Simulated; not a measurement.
# LiH2IO: structure types compared, part 2 of 4

2 trial structures of LiH2IO are relaxed, then compared.

DFT PBE, scalar-relativistic, plane waves, PAW.

### 3 Full relaxation (candidate A)

Input file input.yaml:

```yaml
crystal:
  lattice:
    - [6.434499, 0.0, 0.0]
    - [0.0, 4.397099, 0.0]
    - [0.0, 0.0, 5.620252]
  atoms:
    - { symbol: Li, position: [0.5, 0.5, 0.0] }
    - { symbol: Li, position: [0.0, 0.5, 0.0] }
    - { symbol: H, position: [0.75, 0.675496, 0.352828] }
    - { symbol: H, position: [0.75, 0.324504, 0.352828] }
    - { symbol: H, position: [0.25, 0.675496, 0.647172] }
    - { symbol: H, position: [0.25, 0.324504, 0.647172] }
    - { symbol: I, position: [0.75, 0.0, 0.745454] }
    - { symbol: I, position: [0.25, 0.0, 0.254546] }
    - { symbol: O, position: [0.75, 0.5, 0.242964] }
    - { symbol: O, position: [0.25, 0.5, 0.757036] }
basis:
  ecutwfc: 420
kpoints:
  mp_grid: { grid: [4, 6, 4] }
hamiltonian:
  xc: pbe
scf:
  occupations: { method: gaussian, width: 0.02 }
output:
  forces: true
  stress: true
  eigenvalues: true
relax:
  adjacent_minimum: "off"
  f_tol: 0.01
  max_steps: 80
  cell: { stress_tol: 0.05 }
```

Command:

```bash
$ dft run input.yaml --threads 1 --pin off --max-ram 2560MiB --backend cpu --events-out ev --progress --plain --runs-dir out
```

What it wrote:

```text
Warning: RAYON_NUM_THREADS=1 ignored (pool sized by the plan → 1); use --threads N
Engine: dft, aarch64-unknown-linux-gnu
Pseudopotentials: kind: paw
Pseudopotential: Li, paw, valence charge 3, recommended cutoff 420 eV (normal), Li.paw
Pseudopotential: H, paw, valence charge 1, recommended cutoff 420 eV (normal), H.paw
Pseudopotential: I, paw, valence charge 17, recommended cutoff 420 eV (normal), I.paw
Pseudopotential: O, paw, valence charge 6, recommended cutoff 420 eV (normal), O.paw
Functional definition: PBE
  parameter kappa = 0.804
  parameter beta = 0.06672455060314922
  exchange = pbe_x(kappa = kappa, mu = beta*pi^2/3)
  correlation = pbe_c(beta = beta)
Crystal: 10 atoms, lattice volume = 159.015 Å³
Basis set: ecut = 420 eV, 3113 PW (Γ), exchange–correlation on 90×60×80 points (8 copies of the dense FFT grid, shifted against one another)
Bands: 38, of which v1, the nominal top of the filled ones, is band 28 counted from 1 (27 counted from 0)
Symmetry: 8 space group operations
Space group: Pmma (ITA 51), of the structure as read, at distance tolerance 5.4e-5 Å
k-points: 36 of 96
Non-local potential: Li, projectors of the file, l = 0: 3, l = 1: 2, l = 2: 1
Non-local potential: H, projectors of the file, l = 0: 2, l = 1: 1
Non-local potential: I, projectors of the file, l = 0: 2, l = 1: 2, l = 2: 2, l = 3: 2
Non-local potential: O, projectors of the file, l = 0: 2, l = 1: 2, l = 2: 1
PAW form: soft (Blöchl's): semilocal exchange-correlation on the pseudo side does not see the compensation charge
PAW one-centre angular grid: Li, 110 points (default); XC on 64 Gauss nodes
PAW one-centre angular grid: H, 110 points (default); XC on 64 Gauss nodes
PAW one-centre angular grid: I, 590 points (default); XC on 64 Gauss nodes
PAW one-centre angular grid: O, 110 points (default); XC on 64 Gauss nodes
Initial density: superposition of atomic densities (neutral atoms: chi_scale 0, normalization atom), corrected by the library's trained network
Initial wavefunctions: pseudopotential atomic-orbital guess
Functional: x = pbe(κ = 0.804, μ = 0.2195149727645171), c = pbe(β = 0.06672455060314922)
SCF iter   1: F=—  HF=-16639.960288 eV  |F-HF|=—  |Δ(HF+E_count)|=         —  Δρ=1.44e-3  dr2=4.69e-3  ethr=1.77e-3  ⟨swp⟩=7.5  Hψ=6645  notcnv=0  defer=2
preconditioner: auto → Resta (q_TF=auto, 2.293 Å⁻¹)  ε∞=2.8  [insulator: Δε(μ)=3.687 eV  Ē_g=11.552 eV  σ=0.020 eV  W_gap=1.00  n_scr=34 (ndim 8)  ℏωp=15.6 eV  f_vac=0.046  D(μ)=0.00/eV (n_scr^D=0)  ε∞_Penn≈2.8]
SCF iter   2: F=—  HF=-16639.958838 eV  |F-HF|=—  |Δ(HF+E_count)|=   1.45e-3  Δρ=7.30e-4  dr2=5.75e-4  ethr=8.37e-6  ⟨swp⟩=2.6  Hψ=2921  notcnv=0  defer=101
SCF iter   3: F=—  HF=-16639.958337 eV  |F-HF|=—  |Δ(HF+E_count)|=   5.00e-4  Δρ=3.37e-4  dr2=1.79e-4  ethr=1.03e-6  ⟨swp⟩=3.0  Hψ=2465  notcnv=0  defer=101
SCF iter   4: F=—  HF=-16639.958348 eV  |F-HF|=—  |Δ(HF+E_count)|=   1.02e-5  Δρ=8.77e-5  dr2=1.09e-5  ethr=3.20e-7  ⟨swp⟩=3.0  Hψ=2296  notcnv=0  defer=101
SCF iter   5: F=—  HF=-16639.958317 eV  |F-HF|=—  |Δ(HF+E_count)|=   3.04e-5  Δρ=3.61e-5  dr2=2.23e-6  ethr=1.96e-8  ⟨swp⟩=2.0  Hψ=2203  notcnv=0  defer=101
SCF iter   6: F=—  HF=-16639.958319 eV  |F-HF|=—  |Δ(HF+E_count)|=   1.43e-6  Δρ=8.25e-6  dr2=1.58e-7  ethr=3.98e-9  ⟨swp⟩=2.0  Hψ=1839  notcnv=0  defer=101
SCF iter   7: F=-16639.958319 eV  HF=-16639.958319 eV  |F-HF|=2.38e-9  |Δ(HF+E_count)|=   1.13e-7  Δρ=2.42e-6  dr2=1.06e-8  ethr=1.79e-10  ⟨swp⟩=11.6  Hψ=6616  notcnv=0
SCF 1 converged in 7 iterations: F = -16639.958319 eV  dr2 = 1.06e-8
relax step   1: F+E_penalty+E_count = -16639.95831872 eV  Δ(F+E_penalty+E_count) = +0.000e0 eV  max|allowed force component| = 1.026e-1 eV/Å  Δτ_max = 0.0000 Å  P = -0.090 GPa  Ω = 159.015 Å³  (7 SCF iters, dr2 threshold 1.00e-7 eV, accepted)
Crystal: 10 atoms, lattice volume = 160.190 Å³
Basis set: ecut = 420 eV, 3145 PW (Γ), exchange–correlation on 90×60×80 points (8 copies of the dense FFT grid, shifted against one another)
Initial density: handed on by an earlier stage of this run
Initial wavefunctions: those handed on with the density
iter 1 solved again at ethr=2.15e-5 eV; its pass at ethr=3.10e-3 eV (dr2=1.20e-2 eV) is discarded
SCF iter   1: F=—  HF=-16639.961758 eV  |F-HF|=—  |Δ(HF+E_count)|=         —  Δρ=5.00e-3  dr2=1.21e-2  ethr=2.15e-5  ⟨swp⟩=3.4  Hψ=6861  notcnv=0
preconditioner: auto → Resta (q_TF=auto, 2.290 Å⁻¹)  ε∞=2.8  [insulator: Δε(μ)=3.637 eV  Ē_g=11.547 eV  σ=0.020 eV  W_gap=1.00  n_scr=34 (ndim 8)  ℏωp=15.5 eV  f_vac=0.049  D(μ)=0.00/eV (n_scr^D=0)  ε∞_Penn≈2.8]
SCF iter   2: F=—  HF=-16639.961778 eV  |F-HF|=—  |Δ(HF+E_count)|=   2.01e-5  Δρ=2.56e-3  dr2=2.85e-3  ethr=2.15e-5  ⟨swp⟩=3.0  Hψ=2651  notcnv=0
SCF iter   3: F=—  HF=-16639.962444 eV  |F-HF|=—  |Δ(HF+E_count)|=   6.65e-4  Δρ=4.26e-4  dr2=2.17e-4  ethr=5.09e-6  ⟨swp⟩=2.1  Hψ=1897  notcnv=0
SCF iter   4: F=—  HF=-16639.962460 eV  |F-HF|=—  |Δ(HF+E_count)|=   1.65e-5  Δρ=1.50e-4  dr2=2.73e-5  ethr=3.87e-7  ⟨swp⟩=2.0  Hψ=1925  notcnv=0
SCF iter   5: F=—  HF=-16639.962465 eV  |F-HF|=—  |Δ(HF+E_count)|=   5.14e-6  Δρ=4.49e-5  dr2=3.56e-6  ethr=4.87e-8  ⟨swp⟩=2.0  Hψ=1864  notcnv=0
SCF iter   6: F=-16639.962469 eV  HF=-16639.962468 eV  |F-HF|=2.57e-7  |Δ(HF+E_count)|=   3.25e-6  Δρ=9.20e-6  dr2=1.81e-7  ethr=1.18e-9  ⟨swp⟩=8.1  Hψ=6486  notcnv=0
SCF 2 converged in 6 iterations: F = -16639.962469 eV  dr2 = 1.81e-7
relax step   2: F+E_penalty+E_count = -16639.96246868 eV  Δ(F+E_penalty+E_count) = -4.150e-3 eV  max|allowed force component| = 6.126e-2 eV/Å  Δτ_max = 0.0339 Å  P = -0.154 GPa  Ω = 160.190 Å³  energy of the carried Pulay correction = -1.792e-3 eV  (6 SCF iters, dr2 threshold 6.58e-7 eV, accepted)
Crystal: 10 atoms, lattice volume = 159.357 Å³
Basis set: ecut = 420 eV, 3121 PW (Γ), exchange–correlation on 90×60×80 points (8 copies of the dense FFT grid, shifted against one another)
iter 1 solved again at ethr=8.39e-6 eV; its pass at ethr=3.10e-3 eV (dr2=4.70e-3 eV) is discarded
SCF iter   1: F=—  HF=-16639.965652 eV  |F-HF|=—  |Δ(HF+E_count)|=         —  Δρ=3.23e-3  dr2=4.46e-3  ethr=8.39e-6  ⟨swp⟩=3.1  Hψ=6476  notcnv=0
preconditioner: auto → Resta (q_TF=auto, 2.292 Å⁻¹)  ε∞=2.8  [insulator: Δε(μ)=3.613 eV  Ē_g=11.574 eV  σ=0.020 eV  W_gap=1.00  n_scr=34 (ndim 8)  ℏωp=15.6 eV  f_vac=0.046  D(μ)=0.00/eV (n_scr^D=0)  ε∞_Penn≈2.8]
SCF iter   2: F=—  HF=-16639.965647 eV  |F-HF|=—  |Δ(HF+E_count)|=   5.24e-6  Δρ=1.65e-3  dr2=1.12e-3  ethr=7.97e-6  ⟨swp⟩=1.1  Hψ=1421  notcnv=0
SCF iter   3: F=—  HF=-16639.965862 eV  |F-HF|=—  |Δ(HF+E_count)|=   2.15e-4  Δρ=1.43e-4  dr2=2.26e-5  ethr=2.00e-6  ⟨swp⟩=2.2  Hψ=1803  notcnv=0
SCF iter   4: F=—  HF=-16639.965868 eV  |F-HF|=—  |Δ(HF+E_count)|=   6.38e-6  Δρ=4.81e-5  dr2=3.64e-6  ethr=4.04e-8  ⟨swp⟩=2.1  Hψ=2008  notcnv=0
SCF iter   5: F=—  HF=-16639.965870 eV  |F-HF|=—  |Δ(HF+E_count)|=   1.67e-6  Δρ=3.58e-5  dr2=1.42e-6  ethr=6.50e-9  ⟨swp⟩=2.2  Hψ=2046  notcnv=0
SCF iter   6: F=-16639.965870 eV  HF=-16639.965870 eV  |F-HF|=1.77e-8  |Δ(HF+E_count)|=   1.05e-7  Δρ=6.92e-6  dr2=6.11e-8  ethr=4.19e-10  ⟨swp⟩=5.2  Hψ=5932  notcnv=0
SCF 3 converged in 6 iterations: F = -16639.965870 eV  dr2 = 6.11e-8
relax step   3: F+E_penalty+E_count = -16639.96586960 eV  Δ(F+E_penalty+E_count) = -3.401e-3 eV  max|allowed force component| = 1.543e-2 eV/Å  Δτ_max = 0.0225 Å  P = +0.034 GPa  Ω = 159.357 Å³  energy of the carried Pulay correction = -5.228e-4 eV  (6 SCF iters, dr2 threshold 2.35e-7 eV, accepted)
Crystal: 10 atoms, lattice volume = 159.507 Å³
iter 1 solved again at ethr=8.29e-7 eV; its pass at ethr=3.10e-3 eV (dr2=4.64e-4 eV) is discarded
SCF iter   1: F=—  HF=-16639.965789 eV  |F-HF|=—  |Δ(HF+E_count)|=         —  Δρ=5.93e-4  dr2=4.68e-4  ethr=8.29e-7  ⟨swp⟩=3.0  Hψ=6265  notcnv=0
preconditioner: auto → Resta (q_TF=auto, 2.292 Å⁻¹)  ε∞=2.8  [insulator: Δε(μ)=3.598 eV  Ē_g=11.568 eV  σ=0.020 eV  W_gap=1.00  n_scr=34 (ndim 8)  ℏωp=15.6 eV  f_vac=0.046  D(μ)=0.00/eV (n_scr^D=0)  ε∞_Penn≈2.8]
SCF iter   2: F=—  HF=-16639.965655 eV  |F-HF|=—  |Δ(HF+E_count)|=   1.34e-4  Δρ=1.67e-4  dr2=3.59e-5  ethr=8.29e-7  ⟨swp⟩=2.0  Hψ=2300  notcnv=0
SCF iter   3: F=—  HF=-16639.965649 eV  |F-HF|=—  |Δ(HF+E_count)|=   5.33e-6  Δρ=5.74e-5  dr2=5.27e-6  ethr=6.41e-8  ⟨swp⟩=2.0  Hψ=2300  notcnv=0
SCF iter   4: F=—  HF=-16639.965652 eV  |F-HF|=—  |Δ(HF+E_count)|=   2.82e-6  Δρ=2.59e-5  dr2=7.71e-7  ethr=9.41e-9  ⟨swp⟩=2.1  Hψ=1977  notcnv=0
SCF iter   5: F=—  HF=-16639.965652 eV  |F-HF|=—  |Δ(HF+E_count)|=   8.53e-8  Δρ=7.73e-6  dr2=7.98e-8  ethr=1.38e-9  ⟨swp⟩=2.0  Hψ=1836  notcnv=0
SCF iter   6: F=-16639.965652 eV  HF=-16639.965652 eV  |F-HF|=8.39e-9  |Δ(HF+E_count)|=   2.66e-8  Δρ=2.09e-6  dr2=7.32e-9  ethr=3.17e-11  ⟨swp⟩=6.7  Hψ=5521  notcnv=0
SCF 4 converged in 6 iterations: F = -16639.965652 eV  dr2 = 7.32e-9
relax step   4: F+E_penalty+E_count = -16639.96565218 eV  Δ(F+E_penalty+E_count) = +2.174e-4 eV  max|allowed force component| = 1.704e-2 eV/Å  Δτ_max = 0.0076 Å  P = +0.002 GPa  Ω = 159.507 Å³  energy of the carried Pulay correction = -7.533e-4 eV  (6 SCF iters, dr2 threshold 1.77e-8 eV, accepted)
Crystal: 10 atoms, lattice volume = 159.634 Å³
iter 1 solved again at ethr=1.51e-6 eV; its pass at ethr=3.10e-3 eV (dr2=8.44e-4 eV) is discarded
SCF iter   1: F=—  HF=-16639.964309 eV  |F-HF|=—  |Δ(HF+E_count)|=         —  Δρ=9.05e-4  dr2=8.09e-4  ethr=1.51e-6  ⟨swp⟩=3.0  Hψ=5846  notcnv=0
preconditioner: auto → Resta (q_TF=auto, 2.291 Å⁻¹)  ε∞=2.8  [insulator: Δε(μ)=3.591 eV  Ē_g=11.543 eV  σ=0.020 eV  W_gap=1.00  n_scr=34 (ndim 8)  ℏωp=15.6 eV  f_vac=0.047  D(μ)=0.00/eV (n_scr^D=0)  ε∞_Penn≈2.8]
SCF iter   2: F=—  HF=-16639.964114 eV  |F-HF|=—  |Δ(HF+E_count)|=   1.95e-4  Δρ=2.85e-4  dr2=5.60e-5  ethr=1.44e-6  ⟨swp⟩=2.0  Hψ=1881  notcnv=0
SCF iter   3: F=—  HF=-16639.964106 eV  |F-HF|=—  |Δ(HF+E_count)|=   7.66e-6  Δρ=1.32e-4  dr2=1.28e-5  ethr=1.00e-7  ⟨swp⟩=2.3  Hψ=2000  notcnv=0
SCF iter   4: F=—  HF=-16639.964108 eV  |F-HF|=—  |Δ(HF+E_count)|=   1.83e-6  Δρ=6.22e-5  dr2=3.83e-6  ethr=2.29e-8  ⟨swp⟩=2.7  Hψ=1949  notcnv=0
SCF iter   5: F=—  HF=-16639.964109 eV  |F-HF|=—  |Δ(HF+E_count)|=   6.61e-7  Δρ=1.37e-5  dr2=3.27e-7  ethr=6.83e-9  ⟨swp⟩=2.6  Hψ=2282  notcnv=0
SCF iter   6: F=-16639.964109 eV  HF=-16639.964109 eV  |F-HF|=7.35e-9  |Δ(HF+E_count)|=   1.66e-7  Δρ=2.80e-6  dr2=1.20e-8  ethr=3.24e-11  ⟨swp⟩=5.6  Hψ=6417  notcnv=0
SCF 5 converged in 6 iterations: F = -16639.964109 eV  dr2 = 1.20e-8
relax step   5: F+E_penalty+E_count = -16639.96410905 eV  Δ(F+E_penalty+E_count) = +1.543e-3 eV  max|allowed force component| = 2.313e-1 eV/Å  Δτ_max = 0.0050 Å  P = -0.217 GPa  Ω = 159.634 Å³  energy of the carried Pulay correction = -9.463e-4 eV  (6 SCF iters, dr2 threshold 1.82e-8 eV, rejected (line search))
Crystal: 10 atoms, lattice volume = 159.468 Å³
iter 1 solved again at ethr=1.16e-6 eV; its pass at ethr=3.10e-3 eV (dr2=6.47e-4 eV) is discarded
SCF iter   1: F=—  HF=-16639.965919 eV  |F-HF|=—  |Δ(HF+E_count)|=         —  Δρ=8.06e-4  dr2=6.46e-4  ethr=1.16e-6  ⟨swp⟩=2.8  Hψ=5706  notcnv=0
preconditioner: auto → Resta (q_TF=auto, 2.292 Å⁻¹)  ε∞=2.8  [insulator: Δε(μ)=3.595 eV  Ē_g=11.574 eV  σ=0.020 eV  W_gap=1.00  n_scr=34 (ndim 8)  ℏωp=15.6 eV  f_vac=0.046  D(μ)=0.00/eV (n_scr^D=0)  ε∞_Penn≈2.8]
SCF iter   2: F=—  HF=-16639.965770 eV  |F-HF|=—  |Δ(HF+E_count)|=   1.49e-4  Δρ=2.63e-4  dr2=4.64e-5  ethr=1.15e-6  ⟨swp⟩=2.0  Hψ=1821  notcnv=0
SCF iter   3: F=—  HF=-16639.965763 eV  |F-HF|=—  |Δ(HF+E_count)|=   6.90e-6  Δρ=1.26e-4  dr2=1.20e-5  ethr=8.29e-8  ⟨swp⟩=2.0  Hψ=1710  notcnv=0
SCF iter   4: F=—  HF=-16639.965764 eV  |F-HF|=—  |Δ(HF+E_count)|=   9.20e-7  Δρ=5.07e-5  dr2=2.44e-6  ethr=2.15e-8  ⟨swp⟩=1.8  Hψ=1554  notcnv=0
SCF iter   5: F=—  HF=-16639.965765 eV  |F-HF|=—  |Δ(HF+E_count)|=   1.75e-7  Δρ=9.27e-6  dr2=1.63e-7  ethr=4.36e-9  ⟨swp⟩=2.9  Hψ=2406  notcnv=0
SCF iter   6: F=—  HF=-16639.965765 eV  |F-HF|=—  |Δ(HF+E_count)|=   1.15e-7  Δρ=1.75e-6  dr2=5.43e-9  ethr=2.90e-10  ⟨swp⟩=2.1  Hψ=1786  notcnv=0
SCF iter   7: F=—  HF=-16639.965765 eV  |F-HF|=—  |Δ(HF+E_count)|=   4.90e-9  Δρ=3.24e-7  dr2=1.91e-10  ethr=9.70e-12  ⟨swp⟩=2.6  Hψ=2317  notcnv=0
SCF iter   8: F=-16639.965765 eV  HF=-16639.965765 eV  |F-HF|=7.28e-12  |Δ(HF+E_count)|=  4.84e-10  Δρ=7.61e-8  dr2=9.38e-12  ethr=1.00e-12  ⟨swp⟩=6.4  Hψ=5159  notcnv=0
SCF 6 converged in 8 iterations: F = -16639.965765 eV  dr2 = 9.38e-12
relax step   6: F+E_penalty+E_count = -16639.96576468 eV  Δ(F+E_penalty+E_count) = -1.125e-4 eV  max|allowed force component| = 4.183e-3 eV/Å  Δτ_max = 0.0024 Å  P = -0.002 GPa  Ω = 159.468 Å³  energy of the carried Pulay correction = -6.925e-4 eV  (8 SCF iters, accepted)
Initial wavefunctions: pseudopotential atomic-orbital guess (no wavefunctions were taken with the density)
iter 1 solved again at ethr=5.10e-7 eV; its pass at ethr=3.10e-3 eV (dr2=2.86e-4 eV) is discarded
SCF iter   1: F=—  HF=-16639.965544 eV  |F-HF|=—  |Δ(HF+E_count)|=         —  Δρ=1.21e-4  dr2=5.39e-7  ethr=5.10e-7  ⟨swp⟩=3.6  Hψ=10196  notcnv=0
preconditioner: auto → Resta (q_TF=auto, 2.292 Å⁻¹)  ε∞=2.8  [insulator: Δε(μ)=3.597 eV  Ē_g=11.568 eV  σ=0.020 eV  W_gap=1.00  n_scr=34 (ndim 8)  ℏωp=15.6 eV  f_vac=0.046  D(μ)=0.00/eV (n_scr^D=0)  ε∞_Penn≈2.8]
SCF iter   2: F=—  HF=-16639.966177 eV  |F-HF|=—  |Δ(HF+E_count)|=   6.32e-4  Δρ=6.10e-5  dr2=1.33e-7  ethr=9.62e-10  ⟨swp⟩=2.6  Hψ=2470  notcnv=0
SCF iter   3: F=—  HF=-16639.966390 eV  |F-HF|=—  |Δ(HF+E_count)|=   2.14e-4  Δρ=2.72e-6  dr2=2.89e-9  ethr=2.38e-10  ⟨swp⟩=2.0  Hψ=2376  notcnv=0
SCF iter   4: F=—  HF=-16639.966391 eV  |F-HF|=—  |Δ(HF+E_count)|=   3.03e-7  Δρ=6.76e-7  dr2=3.85e-10  ethr=5.15e-12  ⟨swp⟩=2.9  Hψ=2541  notcnv=0
SCF iter   5: F=-16639.966391 eV  HF=-16639.966391 eV  |F-HF|=4.15e-10  |Δ(HF+E_count)|=   2.22e-9  Δρ=2.08e-7  dr2=6.11e-11  ethr=1.00e-12  ⟨swp⟩=6.2  Hψ=5077  notcnv=0
SCF 7 converged in 5 iterations: F = -16639.966391 eV  dr2 = 6.11e-11
relax step   7: F+E_penalty+E_count = -16639.96639051 eV  Δ(F+E_penalty+E_count) = -6.258e-4 eV  max|allowed force component| = 4.179e-3 eV/Å  Δτ_max = 0.0000 Å  P = +0.005 GPa  Ω = 159.468 Å³  stress off target by 4.34e-2 GPa  SCF on the basis re-selected at this cell (its energy is not comparable with the rows above)  (5 SCF iters)
basis re-selected at this cell: Δ(F+E_penalty+E_count) = -6.258e-4 eV, ΔP = +0.007 GPa vs the last step (what re-selecting the basis moved, of the pressure what is left beyond the Pulay correction that the steps carried, after the strain that the cell walked since its last selection, with what the two solves' SCF thresholds leave and, on support functions, any second-order correction that the steps lacked; it is no measure of the basis error at this ecutwfc). This SCF's stress stands 4.34e-2 GPa from its target on what of the cell is left free (relax.cell.stress_tol is 5.00e-2 GPa) and its largest allowed force component is 4.18e-3 eV/Å (relax.f_tol is 1.00e-2 eV/Å): within both
SCF converged after 5 iterations
Free energy (F): -16639.966391 eV
Harris-Foulkes:  -16639.966391 eV  (|F-HF|=4.15e-10)
Internal energy: -16639.966391 eV  (E = F + TS)
E sigma→0 (E₀):  -16639.966391 eV
Fermi energy:    4.554611 eV
--- Per-component energies (eV) ---
  E_band       = -1101.351632
  E_kinetic    = 825.930186
  E_local      = -5448.003599  (includes V_loc(G=0)·N_el)
  E_nonlocal   = -143.708092
  E_hartree    = 2559.502590
  E_xc         = -459.534038
  E_vxc        = -517.432656  (∫ρ·V_xc dr)
  E_paw        = -9995.800558  (= ΣΔE_a)
  E_vpaw       = -937.143111  (= ΣTr[D̂ρ^β])
  E_aug_tail   = 0.000443  (compensation charges beyond the density's cutoff)
  E_ewald      = -3978.353323
  E_smearing   = -0.000000  (= −TS)
  E_closure    = -0.000000  (closes the sum)
  Σ components = -16639.966391   (vs F -16639.966391, Δ=0.00e0)
--- Forces (eV/Å), atoms counted from 1 ---
  atom   1  Li    -0.00000000     0.00000000     0.00000000
  atom   2  Li    -0.00000000     0.00000000     0.00000000
  atom   3  H      0.00000000     0.00146651     0.00016934
  atom   4  H     -0.00000000    -0.00146651     0.00016934
  atom   5  H      0.00000000     0.00146651    -0.00016934
  atom   6  H     -0.00000000    -0.00146651    -0.00016934
  atom   7  I     -0.00000000    -0.00000000     0.00417874
  atom   8  I      0.00000000     0.00000000    -0.00417874
  atom   9  O     -0.00000000     0.00000000     0.00052906
  atom  10  O      0.00000000     0.00000000    -0.00052906
  max |Σ_I F_I| component: 2.17e-19 eV/Å
--- Stress (GPa, compression-positive) ---
        0.043435      -0.000000       0.000000
       -0.000000      -0.007549       0.000000
        0.000000       0.000000      -0.021195
  P = ⅓ Tr σ = 0.0049 GPa (0.049 kbar)
--- Band table (eV; the first three rows and the last of 36) ---
  k-point 0: bands = ["-42.1175", "-42.1134", "-40.5242", "-40.5241", "-40.5220", "-40.5219", "-40.5024", "-40.5023", "-40.4998", "-40.4990", "-40.4935", "-40.4935", "-18.0695", "-18.0667", "-8.4094", "-8.0833", "-5.6069", "-5.5487", "-3.1288", "-3.1099", "-1.0494", "-0.7831", "1.4124", "1.4865", "2.1185", "2.3956", "2.5102", "2.6087", "6.3531", "6.6554", "8.1505", "8.2882", "9.0976", "9.2912", "9.7922", "11.0637", "12.3624", "12.6351"]
  k-point 1: bands = ["-42.1175", "-42.1134", "-40.5242", "-40.5241", "-40.5220", "-40.5219", "-40.5024", "-40.5023", "-40.4997", "-40.4991", "-40.4935", "-40.4935", "-18.0771", "-18.0579", "-8.3827", "-8.1522", "-5.5943", "-5.5516", "-3.0568", "-2.9590", "-1.0210", "-0.7811", "1.2278", "1.5151", "1.8200", "2.1082", "2.3416", "2.3876", "7.1079", "7.5043", "8.2887", "8.7583", "9.7237", "9.8400", "9.9830", "11.2769", "12.1115", "12.3071"]
  k-point 2: bands = ["-42.1175", "-42.1134", "-40.5242", "-40.5241", "-40.5219", "-40.5219", "-40.5024", "-40.5024", "-40.4995", "-40.4993", "-40.4935", "-40.4935", "-18.0803", "-18.0534", "-8.3129", "-8.2633", "-5.5749", "-5.5602", "-2.9584", "-2.8183", "-0.9920", "-0.7784", "1.1619", "1.1668", "1.7814", "1.9213", "2.1254", "2.2432", "7.6043", "8.5962", "9.1238", "9.2743", "10.2574", "10.8515", "11.0787", "11.1482", "11.1620", "11.4945"]
  k-point 35: bands = ["-42.1154", "-42.1154", "-40.5242", "-40.5242", "-40.5217", "-40.5217", "-40.5024", "-40.5024", "-40.4994", "-40.4994", "-40.4934", "-40.4934", "-18.0538", "-18.0538", "-8.1264", "-8.1264", "-5.7663", "-5.7663", "-3.1056", "-3.1056", "-0.8254", "-0.8254", "1.1091", "1.1091", "1.3220", "1.3220", "2.7417", "2.7417", "7.3090", "7.3090", "8.7041", "8.7041", "9.9542", "9.9542", "10.4158", "10.4158", "12.2307", "12.2307"]
--- Relaxed structure (6 steps of the walk, 5 accepted, 1 SCFs on fresh bases) ---
  F+E_penalty+E_count = -16639.96639051 eV   max|allowed force component| = 4.179e-3 eV/Å   (the final SCF, on the basis selected at the relaxed cell)
  cell:  # Å, volume = 159.4677 Å³
    - [6.4455707808494695, -5.3182154062841135e-33, -1.601183133074787e-33]
    - [-3.2825682714038866e-33, 4.406791580200535, -3.751506595890157e-33]
    - [-1.3985630747677227e-33, -4.7950733992036214e-33, 5.614211115879232]
  atoms:
    - { symbol: Li, position: [0.5, 0.5, -1.0802953614746866e-19] }
    - { symbol: Li, position: [3.774665764125493e-33, 0.5, -1.0802953614746859e-19] }
    - { symbol: H, position: [0.7500000000000001, 0.6747055350925489, 0.34312180746072746] }
    - { symbol: H, position: [0.7500000000000001, 0.3252944649074509, 0.34312180746072746] }
    - { symbol: H, position: [0.25, 0.6747055350925489, 0.6568781925392726] }
    - { symbol: H, position: [0.25, 0.3252944649074509, 0.6568781925392726] }
    - { symbol: I, position: [0.7500000000000001, 4.931443083203996e-21, 0.7399471291125175] }
    - { symbol: I, position: [0.25, 4.931443083202595e-21, 0.2600528708874825] }
    - { symbol: O, position: [0.7500000000000001, 0.5, 0.23284646388638683] }
    - { symbol: O, position: [0.25, 0.5, 0.7671535361136133] }
```

Run time: 99 s. Hardware: 1 thread of Arm Neoverse V1, shared host; peak memory 0.49 GiB.

Relaxation path:

```csv
step,energy from step 1 (eV/cell),largest force component (eV/Å),pressure (GPa),volume (Å³)
1,0.0000,0.1026,-0.09,159.01
2,-0.0041,0.0613,-0.15,160.19
3,-0.0076,0.0154,0.03,159.36
4,-0.0073,0.0170,0.00,159.51
5,-0.0058,0.2313,-0.22,159.63
6,-0.0074,0.0042,0.00,159.47
7,-0.0081,0.0042,0.00,159.47
```

Step 1 is the start. Step 7 repeats the geometry before it on a plane-wave basis chosen anew for that cell, so its energy need not be comparable with the rows above. Step 5 was tried and not accepted.

|  | before | after | change |
| --- | --- | --- | --- |
| a (Å) | 6.434 | 6.446 | +0.2 % |
| b (Å) | 4.397 | 4.407 | +0.2 % |
| c (Å) | 5.620 | 5.614 | -0.1 % |
| volume (Å³/atom) | 15.90 | 15.95 | +0.3 % |
| shortest distance (Å) | 0.988 | 0.988 | 0.0 % |
| space group (0.01 Å) | Pmma | Pmma | same |

Forces and stress were held to the start's 8 operations: a distortion of lower symmetry was not tested.

(Part 2 of 4 ends here.)
